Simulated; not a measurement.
# TlAg3Te2: a trial structure relaxed, part 2 of 3

Aim: relax TlAg3Te2 from this start, structure reported for this formula (Cmmm, No. 65), and see where it ends.

DFT PBEsol, scalar-relativistic, plane waves, PAW.

## Step 4: Rough relaxation on the coarse mesh

File input.yaml:

```yaml
crystal:
  lattice:
    - [1.6126202334, -8.5621047044, 0.0]
    - [1.6126202334, 8.5621047044, 0.0]
    - [0.0, 0.0, 4.9862991913]
  atoms:
    - { symbol: Tl, position: [0.0, 0.0, 0.0] }
    - { symbol: Ag, position: [0.5, 0.5, 0.5] }
    - { symbol: Ag, position: [0.3191456565, 0.6808543435, 0.0] }
    - { symbol: Ag, position: [0.6808543435, 0.3191456565, 0.0] }
    - { symbol: Te, position: [0.1494037655, 0.8505962345, 0.5] }
    - { symbol: Te, position: [0.8505962345, 0.1494037655, 0.5] }
basis:
  ecutwfc: 420
kpoints:
  mp_grid: { grid: [6, 6, 4] }
hamiltonian:
  xc: pbesol
scf:
  occupations: { method: gaussian, width: 0.1 }
  lower_state_search: "off"
output:
  forces: true
  stress: true
  eigenvalues: true
relax:
  adjacent_minimum: "off"
  f_tol: 0.04
  max_steps: 70
  cell: { stress_tol: 0.4 }
```

Launch:

```console
dft run input.yaml --threads 1 --pin off --max-ram 2560MiB --backend cpu --events-out ev --progress --plain --runs-dir out
```

Output:

```text
Warning: RAYON_NUM_THREADS=1 ignored (pool sized by the plan → 1); use --threads N
basis.fft_grid_basis auto: the FFT boxes are laid along the combinations [[1, 1, 0], [0, 1, 0], [0, 0, 1]] of the cell's own vectors, 3.225, 8.713 and 4.986 Å long. The dense box has 24×60×36 points. Along the cell's own vectors, as sized, it would have 60×60×36, 2.50 times as many. Of the 8 symmetry operations that the crystal satisfies within crystal.symmetry.tolerance (time reversal apart; of a slab, those that keep its plane) the dense box along the cell's own vectors carries 8, and the one as laid loses 4 of those. basis.fft_grid_basis: typed keeps the cell's own vectors: state it where this run's energies or levels are differenced outside the engine with another run's, or held beside a run that keeps those vectors.
[... 8 set-up lines as earlier in the session ...]
Crystal: 6 atoms, lattice volume = 137.696 Å³
Basis set: ecut = 420 eV, 2701 PW (Γ), FFT grids on a1+a2, a2, a3, exchange–correlation on 48×120×72 points (8 copies of the dense FFT grid, shifted against one another)
Bands: 62, of which v1, the nominal top of the filled ones, is band 51 counted from 1 (50 counted from 0)
[... 1 set-up line as earlier in the session ...]
Space group: Cmmm (ITA 65), of the structure as read, at distance tolerance 5.2e-5 Å
k-points: 39 of 144
[... 13 set-up lines as earlier in the session ...]
SCF iter   1: F=—  HF=-47664.506037 eV  |F-HF|=—  |Δ(HF+E_count)|=         —  Δρ=7.15e-3  dr2=1.22e-1  ethr=1.77e-3  ⟨swp⟩=6.7  Hψ=9005  notcnv=0  defer=37
preconditioner: auto → Kerker (q_TF=auto, 2.595 Å⁻¹)  [metal: Δε(μ)=0.007 eV  Ē_g=10.216 eV  σ=0.100 eV  W_gap=0.04  n_scr=46 (ndim 8)  ℏωp=24.1 eV  f_vac=0.000  D(μ)=2.48/eV (n_scr^D=10)]
SCF iter   2: F=—  HF=-47664.484081 eV  |F-HF|=—  |Δ(HF+E_count)|=   2.20e-2  Δρ=2.66e-3  dr2=3.69e-2  ethr=1.20e-4  ⟨swp⟩=2.2  Hψ=3516  notcnv=0  defer=45
SCF iter   3: F=—  HF=-47664.478156 eV  |F-HF|=—  |Δ(HF+E_count)|=   5.92e-3  Δρ=1.24e-3  dr2=1.24e-2  ethr=3.61e-5  ⟨swp⟩=1.2  Hψ=2237  notcnv=0  defer=45
SCF iter   4: F=—  HF=-47664.475662 eV  |F-HF|=—  |Δ(HF+E_count)|=   2.49e-3  Δρ=4.64e-4  dr2=1.10e-3  ethr=1.22e-5  ⟨swp⟩=2.0  Hψ=2825  notcnv=0  defer=45
SCF iter   5: F=—  HF=-47664.475446 eV  |F-HF|=—  |Δ(HF+E_count)|=   2.16e-4  Δρ=1.72e-4  dr2=8.44e-5  ethr=1.08e-6  ⟨swp⟩=2.2  Hψ=3122  notcnv=0  defer=45
SCF iter   6: F=—  HF=-47664.475455 eV  |F-HF|=—  |Δ(HF+E_count)|=   9.72e-6  Δρ=7.19e-5  dr2=1.32e-5  ethr=8.27e-8  ⟨swp⟩=2.2  Hψ=3378  notcnv=0  defer=46
SCF iter   7: F=—  HF=-47664.475454 eV  |F-HF|=—  |Δ(HF+E_count)|=   1.71e-6  Δρ=3.16e-5  dr2=1.84e-6  ethr=1.30e-8  ⟨swp⟩=2.0  Hψ=4101  notcnv=0  defer=49
SCF iter   8: F=—  HF=-47664.475453 eV  |F-HF|=—  |Δ(HF+E_count)|=   3.47e-7  Δρ=1.01e-5  dr2=3.93e-7  ethr=1.80e-9  ⟨swp⟩=2.0  Hψ=4091  notcnv=0  defer=49
SCF iter   9: F=-47664.475453 eV  HF=-47664.475453 eV  |F-HF|=1.82e-8  |Δ(HF+E_count)|=   7.43e-8  Δρ=3.11e-6  dr2=2.37e-8  ethr=9.80e-11  ⟨swp⟩=10.7  Hψ=10943  notcnv=0
SCF 1 converged in 9 iterations: F = -47664.475453 eV  dr2 = 2.37e-8
relax step   1: F+E_penalty+E_count = -47664.47545313 eV  Δ(F+E_penalty+E_count) = +0.000e0 eV  max|allowed force component| = 4.346e-3 eV/Å  Δτ_max = 0.0000 Å  P = +0.849 GPa  Ω = 137.696 Å³  (9 SCF iters, dr2 threshold 1.00e-7 eV, accepted)
Crystal: 6 atoms, lattice volume = 140.405 Å³
Basis set: ecut = 420 eV, 2753 PW (Γ), FFT grids on a1+a2, a2, a3, exchange–correlation on 48×120×72 points (8 copies of the dense FFT grid, shifted against one another)
Initial density: handed on by an earlier stage of this run
Initial wavefunctions: those handed on with the density
iter 1 solved again at ethr=2.43e-5 eV; its pass at ethr=3.10e-3 eV (dr2=2.48e-2 eV) is discarded
SCF iter   1: F=—  HF=-47664.530233 eV  |F-HF|=—  |Δ(HF+E_count)|=         —  Δρ=2.60e-3  dr2=2.46e-2  ethr=2.43e-5  ⟨swp⟩=2.3  Hψ=11625  notcnv=0
preconditioner: auto → Kerker (q_TF=auto, 2.587 Å⁻¹)  [metal: Δε(μ)=0.049 eV  Ē_g=10.191 eV  σ=0.100 eV  W_gap=0.27  n_scr=46 (ndim 8)  ℏωp=23.9 eV  f_vac=0.000  D(μ)=2.13/eV (n_scr^D=10)]
SCF iter   2: F=—  HF=-47664.526926 eV  |F-HF|=—  |Δ(HF+E_count)|=   3.31e-3  Δρ=1.33e-3  dr2=1.00e-2  ethr=2.41e-5  ⟨swp⟩=1.0  Hψ=2418  notcnv=0
SCF iter   3: F=—  HF=-47664.525209 eV  |F-HF|=—  |Δ(HF+E_count)|=   1.72e-3  Δρ=4.70e-4  dr2=1.42e-3  ethr=9.82e-6  ⟨swp⟩=1.1  Hψ=2421  notcnv=0
SCF iter   4: F=—  HF=-47664.524991 eV  |F-HF|=—  |Δ(HF+E_count)|=   2.18e-4  Δρ=1.90e-4  dr2=9.22e-5  ethr=1.39e-6  ⟨swp⟩=2.0  Hψ=2653  notcnv=0
SCF iter   5: F=—  HF=-47664.524979 eV  |F-HF|=—  |Δ(HF+E_count)|=   1.15e-5  Δρ=5.04e-5  dr2=1.23e-5  ethr=9.04e-8  ⟨swp⟩=2.3  Hψ=3293  notcnv=0
SCF iter   6: F=—  HF=-47664.524977 eV  |F-HF|=—  |Δ(HF+E_count)|=   1.94e-6  Δρ=1.64e-5  dr2=8.31e-7  ethr=1.21e-8  ⟨swp⟩=2.5  Hψ=3632  notcnv=0
SCF iter   7: F=-47664.524977 eV  HF=-47664.524977 eV  |F-HF|=1.31e-7  |Δ(HF+E_count)|=   1.11e-7  Δρ=8.85e-6  dr2=1.88e-7  ethr=5.88e-10  ⟨swp⟩=6.3  Hψ=9828  notcnv=0
SCF 2 converged in 7 iterations: F = -47664.524977 eV  dr2 = 1.88e-7
relax step   2: F+E_penalty+E_count = -47664.52497724 eV  Δ(F+E_penalty+E_count) = -4.952e-2 eV  max|allowed force component| = 1.135e-1 eV/Å  Δτ_max = 0.0045 Å  P = -0.356 GPa  Ω = 140.405 Å³  energy of the carried Pulay correction = -6.860e-4 eV  (7 SCF iters, dr2 threshold 6.00e-7 eV, accepted)
Crystal: 6 atoms, lattice volume = 141.383 Å³
iter 1 solved again at ethr=1.70e-5 eV; its pass at ethr=3.10e-3 eV (dr2=1.74e-2 eV) is discarded
SCF iter   1: F=—  HF=-47664.597610 eV  |F-HF|=—  |Δ(HF+E_count)|=         —  Δρ=3.16e-3  dr2=1.72e-2  ethr=1.70e-5  ⟨swp⟩=2.1  Hψ=13186  notcnv=0
preconditioner: auto → Kerker (q_TF=auto, 2.584 Å⁻¹)  [metal: Δε(μ)=0.009 eV  Ē_g=10.158 eV  σ=0.100 eV  W_gap=0.05  n_scr=40 (ndim 8)  ℏωp=23.8 eV  f_vac=0.000  D(μ)=2.00/eV (n_scr^D=10)]
SCF iter   2: F=—  HF=-47664.594265 eV  |F-HF|=—  |Δ(HF+E_count)|=   3.35e-3  Δρ=1.76e-3  dr2=6.68e-3  ethr=1.69e-5  ⟨swp⟩=1.0  Hψ=2418  notcnv=0
SCF iter   3: F=—  HF=-47664.592960 eV  |F-HF|=—  |Δ(HF+E_count)|=   1.30e-3  Δρ=4.15e-4  dr2=5.38e-4  ethr=6.54e-6  ⟨swp⟩=2.1  Hψ=3788  notcnv=0
SCF iter   4: F=—  HF=-47664.592887 eV  |F-HF|=—  |Δ(HF+E_count)|=   7.23e-5  Δρ=1.58e-4  dr2=1.14e-4  ethr=5.28e-7  ⟨swp⟩=2.6  Hψ=4021  notcnv=0
SCF iter   5: F=—  HF=-47664.592869 eV  |F-HF|=—  |Δ(HF+E_count)|=   1.87e-5  Δρ=7.22e-5  dr2=1.41e-5  ethr=1.12e-7  ⟨swp⟩=2.0  Hψ=2959  notcnv=0
SCF iter   6: F=—  HF=-47664.592866 eV  |F-HF|=—  |Δ(HF+E_count)|=   2.78e-6  Δρ=2.25e-5  dr2=1.54e-6  ethr=1.38e-8  ⟨swp⟩=2.2  Hψ=3991  notcnv=0
SCF iter   7: F=-47664.592865 eV  HF=-47664.592866 eV  |F-HF|=8.21e-8  |Δ(HF+E_count)|=   2.50e-7  Δρ=7.47e-6  dr2=1.30e-7  ethr=5.88e-10  ⟨swp⟩=6.6  Hψ=9823  notcnv=0
SCF 3 converged in 7 iterations: F = -47664.592865 eV  dr2 = 1.30e-7
relax step   3: F+E_penalty+E_count = -47664.59286543 eV  Δ(F+E_penalty+E_count) = -6.789e-2 eV  max|allowed force component| = 7.095e-2 eV/Å  Δτ_max = 0.0714 Å  P = -0.324 GPa  Ω = 141.383 Å³  energy of the carried Pulay correction = -9.589e-4 eV  (7 SCF iters, dr2 threshold 6.00e-7 eV, accepted)
[... from here on, the SCF cycles and remarks between the steps are left out ...]
relax step   4: F+E_penalty+E_count = -47664.61166972 eV  Δ(F+E_penalty+E_count) = -1.880e-2 eV  max|allowed force component| = 2.350e-1 eV/Å  Δτ_max = 0.0356 Å  P = -0.004 GPa  Ω = 140.625 Å³  energy of the carried Pulay correction = -8.052e-4 eV  (6 SCF iters, dr2 threshold 6.00e-7 eV, accepted)
relax step   5: F+E_penalty+E_count = -47664.62887939 eV  Δ(F+E_penalty+E_count) = -1.721e-2 eV  max|allowed force component| = 7.946e-2 eV/Å  Δτ_max = 0.0662 Å  P = +0.518 GPa  Ω = 138.290 Å³  energy of the carried Pulay correction = -2.584e-4 eV  (7 SCF iters, dr2 threshold 6.00e-7 eV, accepted)
relax step   6: F+E_penalty+E_count = -47664.63381287 eV  Δ(F+E_penalty+E_count) = -4.933e-3 eV  max|allowed force component| = 4.412e-2 eV/Å  Δτ_max = 0.0157 Å  P = +0.159 GPa  Ω = 138.663 Å³  energy of the carried Pulay correction = -3.568e-4 eV  (6 SCF iters, dr2 threshold 6.00e-7 eV, accepted)
relax step   7: F+E_penalty+E_count = -47664.63762485 eV  Δ(F+E_penalty+E_count) = -3.812e-3 eV  max|allowed force component| = 4.203e-2 eV/Å  Δτ_max = 0.0138 Å  P = -0.041 GPa  Ω = 138.741 Å³  energy of the carried Pulay correction = -3.811e-4 eV  (6 SCF iters, dr2 threshold 1.22e-7 eV, accepted)
relax step   8: F+E_penalty+E_count = -47664.62361799 eV  Δ(F+E_penalty+E_count) = +1.401e-2 eV  max|allowed force component| = 2.362e-2 eV/Å  Δτ_max = 0.0825 Å  P = -0.187 GPa  Ω = 137.322 Å³  energy of the carried Pulay correction = -6.339e-5 eV  (8 SCF iters, dr2 threshold 1.10e-7 eV, rejected (line search))
relax step   9: F+E_penalty+E_count = -47664.64275304 eV  Δ(F+E_penalty+E_count) = -5.128e-3 eV  max|allowed force component| = 8.541e-3 eV/Å  Δτ_max = 0.0325 Å  P = +0.038 GPa  Ω = 138.374 Å³  energy of the carried Pulay correction = -2.888e-4 eV  (9 SCF iters, accepted)
relax step  10: F+E_penalty+E_count = -47664.64239538 eV  Δ(F+E_penalty+E_count) = +3.577e-4 eV  max|allowed force component| = 5.771e-2 eV/Å  Δτ_max = 0.0463 Å  P = +0.341 GPa  Ω = 137.385 Å³  energy of the carried Pulay correction = -5.410e-5 eV  (9 SCF iters, rejected (line search))
relax step  11: F+E_penalty+E_count = -47664.64596436 eV  Δ(F+E_penalty+E_count) = -3.211e-3 eV  max|allowed force component| = 6.429e-3 eV/Å  Δτ_max = 0.0151 Å  P = -0.132 GPa  Ω = 138.453 Å³  energy of the carried Pulay correction = -3.153e-4 eV  (9 SCF iters, accepted)
relax step  12: F+E_penalty+E_count = -47664.67225619 eV  Δ(F+E_penalty+E_count) = -2.629e-2 eV  max|allowed force component| = 6.808e-3 eV/Å  Δτ_max = 0.0000 Å  P = +0.271 GPa  Ω = 138.453 Å³  stress off target by 1.09e0 GPa  SCF on the basis re-selected at this cell (its energy is not comparable with the rows above)  (6 SCF iters)
relax step  13: F+E_penalty+E_count = -47664.68216819 eV  Δ(F+E_penalty+E_count) = -9.912e-3 eV  max|allowed force component| = 5.149e-3 eV/Å  Δτ_max = 0.0125 Å  P = +0.282 GPa  Ω = 138.308 Å³  energy of the carried Pulay correction = +3.787e-5 eV  (6 SCF iters, dr2 threshold 6.00e-7 eV, accepted)
relax step  14: F+E_penalty+E_count = -47664.68888884 eV  Δ(F+E_penalty+E_count) = -6.721e-3 eV  max|allowed force component| = 1.073e-3 eV/Å  Δτ_max = 0.0105 Å  P = -0.312 GPa  Ω = 139.505 Å³  energy of the carried Pulay correction = -2.550e-4 eV  (6 SCF iters, dr2 threshold 6.00e-7 eV, accepted)
relax step  15: F+E_penalty+E_count = -47664.69150123 eV  Δ(F+E_penalty+E_count) = -2.612e-3 eV  max|allowed force component| = 2.003e-2 eV/Å  Δτ_max = 0.0116 Å  P = -0.048 GPa  Ω = 138.904 Å³  energy of the carried Pulay correction = -1.038e-4 eV  (6 SCF iters, dr2 threshold 6.00e-7 eV, accepted)
iter 1 solved again at ethr=6.45e-8 eV; its pass at ethr=3.10e-3 eV (dr2=6.58e-5 eV) is discarded
SCF iter   1: F=—  HF=-47664.691482 eV  |F-HF|=—  |Δ(HF+E_count)|=         —  Δρ=1.71e-4  dr2=1.62e-6  ethr=6.45e-8  ⟨swp⟩=4.0  Hψ=15796  notcnv=0
preconditioner: auto → Kerker (q_TF=auto, 2.591 Å⁻¹)  [metal: Δε(μ)=0.027 eV  Ē_g=10.193 eV  σ=0.100 eV  W_gap=0.15  n_scr=44 (ndim 8)  ℏωp=24.0 eV  f_vac=0.000  D(μ)=3.06/eV (n_scr^D=18)]
SCF iter   2: F=—  HF=-47664.691523 eV  |F-HF|=—  |Δ(HF+E_count)|=   4.10e-5  Δρ=8.70e-5  dr2=4.36e-7  ethr=1.59e-9  ⟨swp⟩=1.7  Hψ=2813  notcnv=0
SCF iter   3: F=—  HF=-47664.691537 eV  |F-HF|=—  |Δ(HF+E_count)|=   1.31e-5  Δρ=1.99e-6  dr2=7.42e-9  ethr=4.27e-10  ⟨swp⟩=2.6  Hψ=4078  notcnv=0
SCF iter   4: F=-47664.691537 eV  HF=-47664.691537 eV  |F-HF|=2.18e-9  |Δ(HF+E_count)|=   1.02e-9  Δρ=8.46e-7  dr2=3.03e-9  ethr=3.76e-12  ⟨swp⟩=6.8  Hψ=9578  notcnv=0
SCF 16 converged in 4 iterations: F = -47664.691537 eV  dr2 = 3.03e-9
relax step  16: F+E_penalty+E_count = -47664.69153652 eV  Δ(F+E_penalty+E_count) = -3.529e-5 eV  max|allowed force component| = 2.001e-2 eV/Å  Δτ_max = 0.0000 Å  P = -0.051 GPa  Ω = 138.904 Å³  stress off target by 1.14e-1 GPa  SCF on the basis re-selected at this cell (its energy is not comparable with the rows above)  (4 SCF iters)
basis re-selected at this cell: Δ(F+E_penalty+E_count) = -3.529e-5 eV, ΔP = -0.003 GPa vs the last step (what re-selecting the basis moved, of the pressure what is left beyond the Pulay correction that the steps carried, after the strain that the cell walked since its last selection, with what the two solves' SCF thresholds leave and, on support functions, any second-order correction that the steps lacked; it is no measure of the basis error at this ecutwfc). This SCF's stress stands 1.14e-1 GPa from its target on what of the cell is left free (relax.cell.stress_tol is 4.00e-1 GPa) and its largest allowed force component is 2.00e-2 eV/Å (relax.f_tol is 4.00e-2 eV/Å): within both
SCF converged after 4 iterations
Free energy (F): -47664.691537 eV
Harris-Foulkes:  -47664.691537 eV  (|F-HF|=2.18e-9)
Internal energy: -47664.676241 eV  (E = F + TS)
E sigma→0 (E₀):  -47664.683889 eV
Entropy (-TS):   -0.015295 eV (-2.549 meV/atom)
Fermi energy:    12.953966 eV
--- Per-component energies (eV) ---
  E_band       = -1300.880899
  E_kinetic    = 2279.311534
  E_local      = -10892.003870  (includes V_loc(G=0)·N_el)
  E_nonlocal   = -44.942278
  E_hartree    = 5340.984481
  E_xc         = -1025.517170
  E_vxc        = -1052.151794  (∫ρ·V_xc dr)
  E_paw        = -30693.995510  (= ΣΔE_a)
  E_vpaw       = -2273.063050  (= ΣTr[D̂ρ^β])
  E_aug_tail   = 0.000546  (compensation charges beyond the density's cutoff)
  E_ewald      = -12630.270088
  E_core_change = 1.756113  (= ΣΔE_core)
  E_smearing   = -0.015295  (= −TS)
  E_closure    = 0.000000  (closes the sum)
  Σ components = -47664.691537   (vs F -47664.691537, Δ=0.00e0)
--- Forces (eV/Å), atoms counted from 1 ---
  atom   1  Tl     0.00000000     0.00000000     0.00000000
  atom   2  Ag    -0.00000000     0.00000000     0.00000000
  atom   3  Ag     0.00000000    -0.02000966    -0.00000000
  atom   4  Ag    -0.00000000     0.02000966     0.00000000
  atom   5  Te    -0.00000000     0.01931943     0.00000000
  atom   6  Te     0.00000000    -0.01931943    -0.00000000
  max |Σ_I F_I| component: 1.26e-29 eV/Å
--- Stress (GPa, compression-positive) ---
       -0.093454       0.000000      -0.000000
        0.000000       0.055271      -0.000000
       -0.000000      -0.000000      -0.114320
  P = ⅓ Tr σ = -0.0508 GPa (-0.508 kbar)
--- Band table (eV; the first three rows and the last of 39) ---
  k-point 0: bands = ["-78.9239", "-78.9192", "-78.8997", "-42.4780", "-42.4686", "-42.4481", "-42.4418", "-42.4320", "-42.4301", "-42.4256", "-42.4041", "-42.3644", "-23.9476", "-23.9455", "-23.9446", "-23.9441", "-23.9398", "-23.9381", "-23.9283", "-23.9283", "-23.9269", "-23.9214", "0.4822", "1.4520", "1.5323", "1.5444", "1.5982", "1.6680", "1.7583", "4.9465", "7.8061", "7.9317", "7.9605", "8.2267", "8.2965", "8.3480", "8.3562", "8.4976", "8.5634", "8.5893", "8.6687", "8.8518", "8.9702", "9.1097", "9.1135", "10.2539", "10.6976", "11.3884", "11.6665", "12.0118", "12.3594", "14.0408", "14.1332", "14.9223", "15.8985", "16.5288", "16.9750", "17.5944", "18.8789", "20.8578", "21.1755", "21.2600"]
  k-point 1: bands = ["-78.9239", "-78.9192", "-78.8997", "-42.4780", "-42.4689", "-42.4481", "-42.4417", "-42.4322", "-42.4301", "-42.4259", "-42.4040", "-42.3644", "-23.9467", "-23.9446", "-23.9445", "-23.9439", "-23.9401", "-23.9383", "-23.9282", "-23.9281", "-23.9269", "-23.9214", "0.7884", "1.2964", "1.5797", "1.6143", "1.6351", "1.7651", "2.0573", "5.2981", "7.2449", "7.5142", "7.8867", "7.9530", "7.9897", "8.1742", "8.3038", "8.4008", "8.5075", "8.6337", "8.6374", "8.7151", "8.7866", "9.0695", "9.2259", "9.2467", "10.1669", "10.9916", "11.9668", "12.5228", "12.6777", "12.9779", "15.9025", "16.2626", "16.8339", "16.8836", "17.4154", "18.7992", "19.4582", "19.5360", "20.1690", "20.3536"]
  k-point 2: bands = ["-78.9239", "-78.9192", "-78.8997", "-42.4780", "-42.4692", "-42.4481", "-42.4417", "-42.4325", "-42.4301", "-42.4261", "-42.4040", "-42.3644", "-23.9457", "-23.9443", "-23.9437", "-23.9437", "-23.9403", "-23.9385", "-23.9281", "-23.9280", "-23.9269", "-23.9214", "1.2008", "1.2270", "1.6041", "1.6288", "1.7186", "1.7719", "2.4188", "5.4508", "6.9303", "6.9806", "7.6046", "7.6307", "7.9960", "8.0516", "8.0981", "8.2041", "8.2185", "8.4995", "8.6428", "8.6739", "8.8767", "9.0332", "9.2690", "9.3618", "9.6721", "9.8593", "11.9044", "13.3128", "13.5820", "13.6830", "15.4126", "16.7221", "16.8338", "17.8131", "18.2742", "18.5465", "18.5857", "18.8494", "20.4123", "20.6631"]
  k-point 38: bands = ["-78.9239", "-78.9192", "-78.8997", "-42.4780", "-42.4692", "-42.4481", "-42.4417", "-42.4325", "-42.4301", "-42.4261", "-42.4040", "-42.3644", "-23.9457", "-23.9443", "-23.9438", "-23.9437", "-23.9403", "-23.9386", "-23.9281", "-23.9281", "-23.9269", "-23.9215", "0.9631", "1.6045", "1.6288", "1.7197", "1.7720", "1.7980", "2.0014", "5.6989", "6.4122", "7.3698", "7.6357", "7.6891", "7.8120", "7.9522", "8.0849", "8.2663", "8.3683", "8.5089", "8.6307", "8.7038", "8.8823", "9.0088", "9.2706", "9.3257", "9.6435", "10.6594", "10.9785", "13.0394", "13.2991", "14.0403", "15.2341", "16.8228", "17.2552", "17.3428", "18.2790", "18.4102", "19.7191", "19.8182", "20.2892", "20.5846"]
--- Relaxed structure (14 steps of the walk, 12 accepted, 2 SCFs on fresh bases) ---
  F+E_penalty+E_count = -47664.69153652 eV   max|allowed force component| = 2.001e-2 eV/Å   (the final SCF, on the basis selected at the relaxed cell)
  cell:  # Å, volume = 138.9042 Å³
    - [1.965919185231552, -8.287438069846822, -1.809267292953061e-33]
    - [1.965919185231552, 8.287438069846822, 1.383817807640732e-32]
    - [1.7620708093552924e-32, 4.556288838132128e-33, 4.2628425796382725]
  atoms:
    - { symbol: Tl, position: [-3.376746598075117e-20, 3.3767465980753795e-20, -1.4995887019609744e-34] }
    - { symbol: Ag, position: [0.5, 0.5, 0.4999999999999999] }
    - { symbol: Ag, position: [0.3153867732219002, 0.6846132267780998, 6.858603478827111e-35] }
    - { symbol: Ag, position: [0.6846132267780998, 0.3153867732219002, 2.689502970038334e-34] }
    - { symbol: Te, position: [0.154503828003615, 0.8454961719963849, 0.4999999999999999] }
    - { symbol: Te, position: [0.8454961719963849, 0.154503828003615, 0.4999999999999999] }
```

It took 5.7 min on 1 thread of Arm Neoverse V1, shared host; peak memory 0.56 GiB.

Step by step:

| step | energy from step 1 (eV/cell) | largest force component (eV/Å) | pressure (GPa) | volume (Å³) |
| --- | --- | --- | --- | --- |
| 1 | 0.0000 | 0.0043 | 0.85 | 137.70 |
| 2 | -0.0495 | 0.1135 | -0.36 | 140.41 |
| 3 | -0.1174 | 0.0709 | -0.32 | 141.38 |
| 4 | -0.1362 | 0.2350 | 0.00 | 140.62 |
| 5 | -0.1534 | 0.0795 | 0.52 | 138.29 |
| 6 | -0.1584 | 0.0441 | 0.16 | 138.66 |
| 7 | -0.1622 | 0.0420 | -0.04 | 138.74 |
| 8 | -0.1482 | 0.0236 | -0.19 | 137.32 |
| 9 | -0.1673 | 0.0085 | 0.04 | 138.37 |
| 10 | -0.1669 | 0.0577 | 0.34 | 137.39 |
| 11 | -0.1705 | 0.0064 | -0.13 | 138.45 |
| 12 | -0.1968 | 0.0068 | 0.27 | 138.45 |
| 13 | -0.2067 | 0.0051 | 0.28 | 138.31 |
| 14 | -0.2134 | 0.0011 | -0.31 | 139.50 |
| 15 | -0.2160 | 0.0200 | -0.05 | 138.90 |
| 16 | -0.2161 | 0.0200 | -0.05 | 138.90 |

Step 1 is the start. Steps 12, 16 each repeat the geometry before them on a plane-wave basis chosen anew, so the energy can jump there without any move. Steps 8, 10 were tried and not accepted.

Lengths and angles in the start's conventional setting:

|  | before | after | change |
| --- | --- | --- | --- |
| a (Å) | 3.225 | 3.932 | +21.9 % |
| b (Å) | 17.124 | 16.575 | -3.2 % |
| c (Å) | 4.986 | 4.263 | -14.5 % |
| volume (Å³/atom) | 22.95 | 23.15 | +0.9 % |
| shortest distance (Å) | 2.865 | 2.900 | +1.2 % |
| space group (0.01 Å) | Cmmm | Cmmm | same |

Forces and stress were held to the start's 8 operations: a distortion of lower symmetry was not tested.

[end of part 2 of 3]
